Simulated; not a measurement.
# AlSi2H5O: a short trajectory

What does AlSi2H5O do in its first 50 fs with a Nosé-Hoover thermostat, with the temperature set to 1500 K?

Program: an electronic-structure code, Gaussian basis. Level of theory: r2SCAN/def2-SVP. These are calculated values, not measurements.

**1. Structure used throughout**

The structure was relaxed beforehand with PBE0-D4/def2-TZVP.

SMILES `[SiH3][SiH]1[O][AlH]1`, 9 atoms, charge 0, spin multiplicity 1.

Atoms are counted from 1 here; the program's logs count them from 0.

Bond lengths: Si1–Si2 2.339 Å, Si1–H5 1.489 Å, Si1–H6 1.488 Å, Si1–H7 1.490 Å, Si2–O3 1.697 Å, Si2–Al4 2.277 Å, Si2–H8 1.494 Å, O3–Al4 1.738 Å, Al4–H9 1.577 Å. Angles: Si2–Si1–H5 108.5°, Si2–Si1–H6 110.0°, Si2–Si1–H7 112.4°, H5–Si1–H6 108.7°, H5–Si1–H7 108.5°, H6–Si1–H7 108.6°, Si1–Si2–O3 115.9°, Si1–Si2–Al4 126.7°, Si1–Si2–H8 109.3°, O3–Si2–Al4 49.2°, O3–Si2–H8 113.4°, Al4–Si2–H8 123.7°, Si2–O3–Al4 83.0°, Si2–Al4–O3 47.7°, Si2–Al4–H9 177.5°, O3–Al4–H9 129.8°.

**2. Dynamics**

Contents of in.yaml:

```yaml
crystal:
  periodic: [false, false, false]
  atoms:
    - {symbol: Si, position_ang: [-0.707678, 0.965594, -1.261976]}
    - {symbol: Si, position_ang: [0.139160, -0.828238, -0.022387]}
    - {symbol: O, position_ang: [1.594514, -0.538771, 0.800977]}
    - {symbol: Al, position_ang: [0.614767, -0.838998, 2.204150]}
    - {symbol: H, position_ang: [-2.092022, 0.629643, -1.696109]}
    - {symbol: H, position_ang: [-0.756087, 2.189348, -0.417037]}
    - {symbol: H, position_ang: [0.110549, 1.255407, -2.472636]}
    - {symbol: H, position_ang: [0.175912, -2.048435, -0.883345]}
    - {symbol: H, position_ang: [1.009385, -0.831849, 3.731364]}
basis:
  gaussian: {orbitals: def2-SVP}
magnetization: {spin_polarized: true, initial_magnetization: 0}
hamiltonian: {xc: {name: r2SCAN}}
md: {timestep: 1 fs, n_steps: 50, ensemble: nvt_nose_hoover, temperature: 1500, initial_velocities: maxwell_boltzmann, seed: 535}
```

On the command line:

```console
> dft run in.yaml --threads 2 --pin off --events-out ev --progress --plain --max-ram 4352MiB
```

What it wrote:

```text
Functional definition: r2SCAN
  name "r2SCAN"
  cite "Furness, Kaplan, Ning, Perdew & Sun, J. Phys. Chem. Lett. 11, 8208 (2020) doi:10.1021/acs.jpclett.0c02405"
  cite "Furness, Kaplan, Ning, Perdew & Sun, J. Phys. Chem. Lett. 11, 9248 (2020) doi:10.1021/acs.jpclett.0c03077"
  parent r2scan
  parameter k0 = 0.174
  parameter k1 = 0.065
  parameter a1 = 4.9479
  exchange = r2scan_x(k0 = k0, k1 = k1, a1 = a1)
  correlation = r2scan_c
1018 factors; their error is unknown
mean field evaluation 1: about -24462.1580 eV, gradient 4.1e1 eV
mean field evaluation 2: about -24342.3290 eV, gradient 1.3e2 eV
mean field evaluation 4: about -24468.8302 eV, gradient 5.6e0 eV
mean field evaluation 8: about -24469.0926 eV, gradient 1.8e-1 eV
mean field evaluation 16: about -24469.0106 eV, gradient 7.5e-5 eV
mean field -24469.01060778 eV, -899.2195541449 hartree, gradient 7.5e-5 eV, S^2 0.000000; 0 other end points of the search recorded, 0 dependent functions left out
the calculation of the forces begins
reference -24469.01062320 eV, -899.2195547117 hartree; 27, 27 occupied and 66, 66 virtual orbitals, 1018 factors
md step     0: t =     0.00 fs  T =  1500.0 K  F+E_penalty+E_count = -24469.01060778 eV  E_kin = 1.357230 eV  conserved = -24467.65337779 eV  (34 SCF iters)
these checks for a lower state are left out or cut short: starts, cluster_reference, orbital_swaps, neighbouring_geometries, increment
1018 factors; their error is unknown
mean field -24468.93419713 eV, -899.2167461053 hartree, gradient 1.4e-5 eV, S^2 0.000000; 0 other end points of the search recorded, 0 dependent functions left out
the calculation of the forces begins
reference -24468.93421258 eV, -899.2167466732 hartree; 27, 27 occupied and 66, 66 virtual orbitals, 1018 factors
md step     1: t =     1.00 fs  T =  1417.8 K  F+E_penalty+E_count = -24468.93419713 eV  E_kin = 1.282869 eV  conserved = -24467.65133030 eV  (35 SCF iters)
these checks for a lower state are left out or cut short: starts, cluster_reference, orbital_swaps, neighbouring_geometries, increment
1018 factors; their error is unknown
mean field -24468.75598515 eV, -899.2101969357 hartree, gradient 1.3e-5 eV, S^2 0.000000; 0 other end points of the search recorded, 0 dependent functions left out
the calculation of the forces begins
reference -24468.75600064 eV, -899.2101975050 hartree; 27, 27 occupied and 66, 66 virtual orbitals, 1018 factors
md step     2: t =     2.00 fs  T =  1226.3 K  F+E_penalty+E_count = -24468.75598515 eV  E_kin = 1.109555 eV  conserved = -24467.64644807 eV  (35 SCF iters)
[... from here on, the SCF cycles and remarks between the steps are left out ...]
md step     3: t =     3.00 fs  T =  1003.7 K  F+E_penalty+E_count = -24468.55012019 eV  E_kin = 0.908137 eV  conserved = -24467.64205136 eV  (35 SCF iters)
md step     4: t =     4.00 fs  T =   822.7 K  F+E_penalty+E_count = -24468.38467888 eV  E_kin = 0.744397 eV  conserved = -24467.64044568 eV  (36 SCF iters)
md step     5: t =     5.00 fs  T =   713.5 K  F+E_penalty+E_count = -24468.28655360 eV  E_kin = 0.645568 eV  conserved = -24467.64129037 eV  (36 SCF iters)
md step     6: t =     6.00 fs  T =   665.2 K  F+E_penalty+E_count = -24468.24431711 eV  E_kin = 0.601855 eV  conserved = -24467.64295975 eV  (36 SCF iters)
md step     7: t =     7.00 fs  T =   649.0 K  F+E_penalty+E_count = -24468.23119791 eV  E_kin = 0.587230 eV  conserved = -24467.64471564 eV  (36 SCF iters)
md step     8: t =     8.00 fs  T =   633.3 K  F+E_penalty+E_count = -24468.21844910 eV  E_kin = 0.573052 eV  conserved = -24467.64645470 eV  (35 SCF iters)
md step     9: t =     9.00 fs  T =   590.7 K  F+E_penalty+E_count = -24468.18037248 eV  E_kin = 0.534483 eV  conserved = -24467.64730728 eV  (35 SCF iters)
md step    10: t =    10.00 fs  T =   514.2 K  F+E_penalty+E_count = -24468.10898928 eV  E_kin = 0.465255 eV  conserved = -24467.64553803 eV  (35 SCF iters)
md step    11: t =    11.00 fs  T =   440.9 K  F+E_penalty+E_count = -24468.03764778 eV  E_kin = 0.398899 eV  conserved = -24467.64094221 eV  (35 SCF iters)
md step    12: t =    12.00 fs  T =   445.0 K  F+E_penalty+E_count = -24468.03775513 eV  E_kin = 0.402644 eV  conserved = -24467.63772429 eV  (35 SCF iters)
md step    13: t =    13.00 fs  T =   571.5 K  F+E_penalty+E_count = -24468.15486948 eV  E_kin = 0.517139 eV  conserved = -24467.64089158 eV  (34 SCF iters)
md step    14: t =    14.00 fs  T =   769.4 K  F+E_penalty+E_count = -24468.34054516 eV  E_kin = 0.696199 eV  conserved = -24467.64830458 eV  (33 SCF iters)
md step    15: t =    15.00 fs  T =   923.4 K  F+E_penalty+E_count = -24468.48349473 eV  E_kin = 0.835537 eV  conserved = -24467.65299795 eV  (35 SCF iters)
md step    16: t =    16.00 fs  T =   954.1 K  F+E_penalty+E_count = -24468.50885160 eV  E_kin = 0.863303 eV  conserved = -24467.65185665 eV  (35 SCF iters)
md step    17: t =    17.00 fs  T =   871.5 K  F+E_penalty+E_count = -24468.42791572 eV  E_kin = 0.788510 eV  conserved = -24467.64700946 eV  (35 SCF iters)
md step    18: t =    18.00 fs  T =   747.2 K  F+E_penalty+E_count = -24468.30985606 eV  E_kin = 0.676122 eV  conserved = -24467.64254901 eV  (35 SCF iters)
md step    19: t =    19.00 fs  T =   651.8 K  F+E_penalty+E_count = -24468.22093737 eV  E_kin = 0.589770 eV  conserved = -24467.64109459 eV  (41 SCF iters)
md step    20: t =    20.00 fs  T =   612.0 K  F+E_penalty+E_count = -24468.18473353 eV  E_kin = 0.553747 eV  conserved = -24467.64198491 eV  (36 SCF iters)
md step    21: t =    21.00 fs  T =   616.0 K  F+E_penalty+E_count = -24468.18860529 eV  E_kin = 0.557338 eV  conserved = -24467.64337485 eV  (37 SCF iters)
md step    22: t =    22.00 fs  T =   638.9 K  F+E_penalty+E_count = -24468.20945357 eV  E_kin = 0.578104 eV  conserved = -24467.64465895 eV  (37 SCF iters)
md step    23: t =    23.00 fs  T =   655.6 K  F+E_penalty+E_count = -24468.22471937 eV  E_kin = 0.593225 eV  conserved = -24467.64611441 eV  (37 SCF iters)
md step    24: t =    24.00 fs  T =   640.8 K  F+E_penalty+E_count = -24468.21118848 eV  E_kin = 0.579771 eV  conserved = -24467.64741819 eV  (37 SCF iters)
md step    25: t =    25.00 fs  T =   576.8 K  F+E_penalty+E_count = -24468.15164646 eV  E_kin = 0.521929 eV  conserved = -24467.64708172 eV  (37 SCF iters)
md step    26: t =    26.00 fs  T =   477.1 K  F+E_penalty+E_count = -24468.05675348 eV  E_kin = 0.431690 eV  conserved = -24467.64366831 eV  (37 SCF iters)
md step    27: t =    27.00 fs  T =   401.9 K  F+E_penalty+E_count = -24467.98265790 eV  E_kin = 0.363622 eV  conserved = -24467.63873255 eV  (36 SCF iters)
md step    28: t =    28.00 fs  T =   427.4 K  F+E_penalty+E_count = -24468.00344883 eV  E_kin = 0.386753 eV  conserved = -24467.63748044 eV  (37 SCF iters)
md step    29: t =    29.00 fs  T =   570.5 K  F+E_penalty+E_count = -24468.13638751 eV  E_kin = 0.516167 eV  conserved = -24467.64238302 eV  (37 SCF iters)
md step    30: t =    30.00 fs  T =   756.9 K  F+E_penalty+E_count = -24468.30934591 eV  E_kin = 0.684891 eV  conserved = -24467.64852882 eV  (36 SCF iters)
md step    31: t =    31.00 fs  T =   889.9 K  F+E_penalty+E_count = -24468.42903127 eV  E_kin = 0.805196 eV  conserved = -24467.65035980 eV  (36 SCF iters)
md step    32: t =    32.00 fs  T =   932.8 K  F+E_penalty+E_count = -24468.46238256 eV  E_kin = 0.844045 eV  conserved = -24467.64764882 eV  (35 SCF iters)
md step    33: t =    33.00 fs  T =   920.7 K  F+E_penalty+E_count = -24468.44458065 eV  E_kin = 0.833037 eV  conserved = -24467.64376002 eV  (36 SCF iters)
md step    34: t =    34.00 fs  T =   911.8 K  F+E_penalty+E_count = -24468.43163775 eV  E_kin = 0.825053 eV  conserved = -24467.64174525 eV  (35 SCF iters)
md step    35: t =    35.00 fs  T =   940.5 K  F+E_penalty+E_count = -24468.45477649 eV  E_kin = 0.850968 eV  conserved = -24467.64201900 eV  (35 SCF iters)
md step    36: t =    36.00 fs  T =  1005.5 K  F+E_penalty+E_count = -24468.51152380 eV  E_kin = 0.909752 eV  conserved = -24467.64326165 eV  (35 SCF iters)
md step    37: t =    37.00 fs  T =  1086.6 K  F+E_penalty+E_count = -24468.58275899 eV  E_kin = 0.983170 eV  conserved = -24467.64467587 eV  (35 SCF iters)
md step    38: t =    38.00 fs  T =  1157.8 K  F+E_penalty+E_count = -24468.64497565 eV  E_kin = 1.047565 eV  conserved = -24467.64642501 eV  (36 SCF iters)
md step    39: t =    39.00 fs  T =  1188.0 K  F+E_penalty+E_count = -24468.67022037 eV  E_kin = 1.074948 eV  conserved = -24467.64845203 eV  (34 SCF iters)
md step    40: t =    40.00 fs  T =  1146.3 K  F+E_penalty+E_count = -24468.62931268 eV  E_kin = 1.037218 eV  conserved = -24467.64947656 eV  (35 SCF iters)
md step    41: t =    41.00 fs  T =  1023.5 K  F+E_penalty+E_count = -24468.51206972 eV  E_kin = 0.926052 eV  conserved = -24467.64736382 eV  (35 SCF iters)
md step    42: t =    42.00 fs  T =   862.1 K  F+E_penalty+E_count = -24468.35702163 eV  E_kin = 0.780063 eV  conserved = -24467.64181489 eV  (35 SCF iters)
md step    43: t =    43.00 fs  T =   751.9 K  F+E_penalty+E_count = -24468.24986424 eV  E_kin = 0.680329 eV  conserved = -24467.63746691 eV  (37 SCF iters)
md step    44: t =    44.00 fs  T =   756.6 K  F+E_penalty+E_count = -24468.25361373 eV  E_kin = 0.684599 eV  conserved = -24467.63989759 eV  (35 SCF iters)
md step    45: t =    45.00 fs  T =   840.2 K  F+E_penalty+E_count = -24468.33286191 eV  E_kin = 0.760210 eV  conserved = -24467.64673932 eV  (35 SCF iters)
md step    46: t =    46.00 fs  T =   900.0 K  F+E_penalty+E_count = -24468.38721617 eV  E_kin = 0.814380 eV  conserved = -24467.65049627 eV  (36 SCF iters)
md step    47: t =    47.00 fs  T =   873.4 K  F+E_penalty+E_count = -24468.35716603 eV  E_kin = 0.790256 eV  conserved = -24467.64828786 eV  (36 SCF iters)
md step    48: t =    48.00 fs  T =   786.5 K  F+E_penalty+E_count = -24468.26999830 eV  E_kin = 0.711609 eV  conserved = -24467.64331990 eV  (36 SCF iters)
md step    49: t =    49.00 fs  T =   712.3 K  F+E_penalty+E_count = -24468.19649523 eV  E_kin = 0.644472 eV  conserved = -24467.64023623 eV  (37 SCF iters)
these checks for a lower state are left out or cut short: starts, cluster_reference, orbital_swaps, neighbouring_geometries, increment
1018 factors; their error is unknown
mean field -24468.18296565 eV, -899.1891388577 hartree, gradient 1.1e-5 eV, S^2 0.000000; 0 other end points of the search recorded, 0 dependent functions left out
the calculation of the forces begins
reference -24468.18298114 eV, -899.1891394270 hartree; 27, 27 occupied and 66, 66 virtual orbitals, 1018 factors
1018 factors; their error is unknown
mean field evaluation 416: about -24468.1879 eV, gradient 3.2e0 eV
mean field -24468.18296565 eV, -899.1891388577 hartree, gradient 1.1e-5 eV, S^2 0.000000; 2 other end points of the search recorded, 0 dependent functions left out
the calculation of the forces begins
reference -24468.18298114 eV, -899.1891394270 hartree; 27, 27 occupied and 66, 66 virtual orbitals, 1018 factors
md step    50: t =    50.00 fs  T =   700.5 K  F+E_penalty+E_count = -24468.18296565 eV  E_kin = 0.633789 eV  conserved = -24467.64056044 eV  (46 SCF iters)
Total energy: -24468.18298114 eV, -899.1891394270 hartree
Atom 0 at    -0.725012     1.021959    -1.219792 Å, force    -1.644272     0.317035     1.985627 eV/Å
Atom 1 at     0.209547    -0.962005    -0.071060 Å, force    -2.216221    -0.666706    -1.111190 eV/Å
Atom 2 at     1.550961    -0.575365     0.820371 Å, force     2.621527     0.633612    -1.075110 eV/Å
Atom 3 at     0.578584    -0.732797     2.189945 Å, force    -1.106787    -0.703639     1.478810 eV/Å
Atom 4 at    -2.206084     1.093867    -1.725615 Å, force     1.009351    -0.539541     0.266876 eV/Å
Atom 5 at    -0.800650     2.283074    -0.188329 Å, force     0.577251    -1.372589    -1.068758 eV/Å
Atom 6 at     0.146874     1.140427    -2.340746 Å, force     0.840912     0.666953    -1.152250 eV/Å
Atom 7 at     0.301960    -2.369964    -0.836217 Å, force    -0.056081     1.439541     0.441181 eV/Å
Atom 8 at     1.187288    -1.058610     3.606386 Å, force    -0.025680     0.225334     0.234814 eV/Å
Dipole moment:    -0.141969     0.051596     0.124259 e Å
```

Wall time 4.2 min (2 threads of Arm Neoverse V2, shared host).

**3. Frames and traces**

Every 4 steps, with energies from the start:

```tsv
time (fs)	T (K)	potential (meV)	conserved (meV)	O3–Al4 (Å)
0.0	1500	0.0	0.00	1.738
4.0	823	625.9	12.93	1.643
8.0	633	792.2	6.92	1.600
12.0	445	972.9	15.65	1.631
16.0	954	501.8	1.52	1.712
20.0	612	825.9	11.39	1.802
24.0	641	799.4	5.96	1.869
28.0	427	1007.2	15.90	1.899
32.0	933	548.2	5.73	1.889
36.0	1005	499.1	10.12	1.845
40.0	1146	381.3	3.90	1.784
44.0	757	757.0	13.48	1.726
48.0	786	740.6	10.06	1.692
```

Positions (Å) and forces (eV/Å) at 50.0 fs:

```xyz
9

Si   -0.725    1.022   -1.220   -1.644    0.317    1.986
Si    0.210   -0.962   -0.071   -2.216   -0.667   -1.111
O     1.551   -0.575    0.820    2.622    0.634   -1.075
Al    0.579   -0.733    2.190   -1.107   -0.704    1.479
H    -2.206    1.094   -1.726    1.009   -0.540    0.267
H    -0.801    2.283   -0.188    0.577   -1.373   -1.069
H     0.147    1.140   -2.341    0.841    0.667   -1.152
H     0.302   -2.370   -0.836   -0.056    1.440    0.441
H     1.187   -1.059    3.606   -0.026    0.225    0.235
```

**4. Outcome**

```
                              quantity                           value
                                length              50 steps of 1.0 fs
     temperature, first and last frame                     1500, 700 K
              temperature, second half  mean 831 K, from 402 to 1188 K
                swing of the potential                        1028 meV
largest change of the conserved energy                       15.91 meV
                       range of O3–Al4                1.600 to 1.900 Å
```

In words: From 1500 K at the start the temperature swings between 402 and 1500 K: with 9 atoms there is no steady value. The conserved energy moves by 15.91 meV, 1.5 % of the potential's swing, so the step is short enough for this stretch. O3–Al4 swings most, by 0.30 Å; no bond breaks. A run of 50 fs gives no averages.
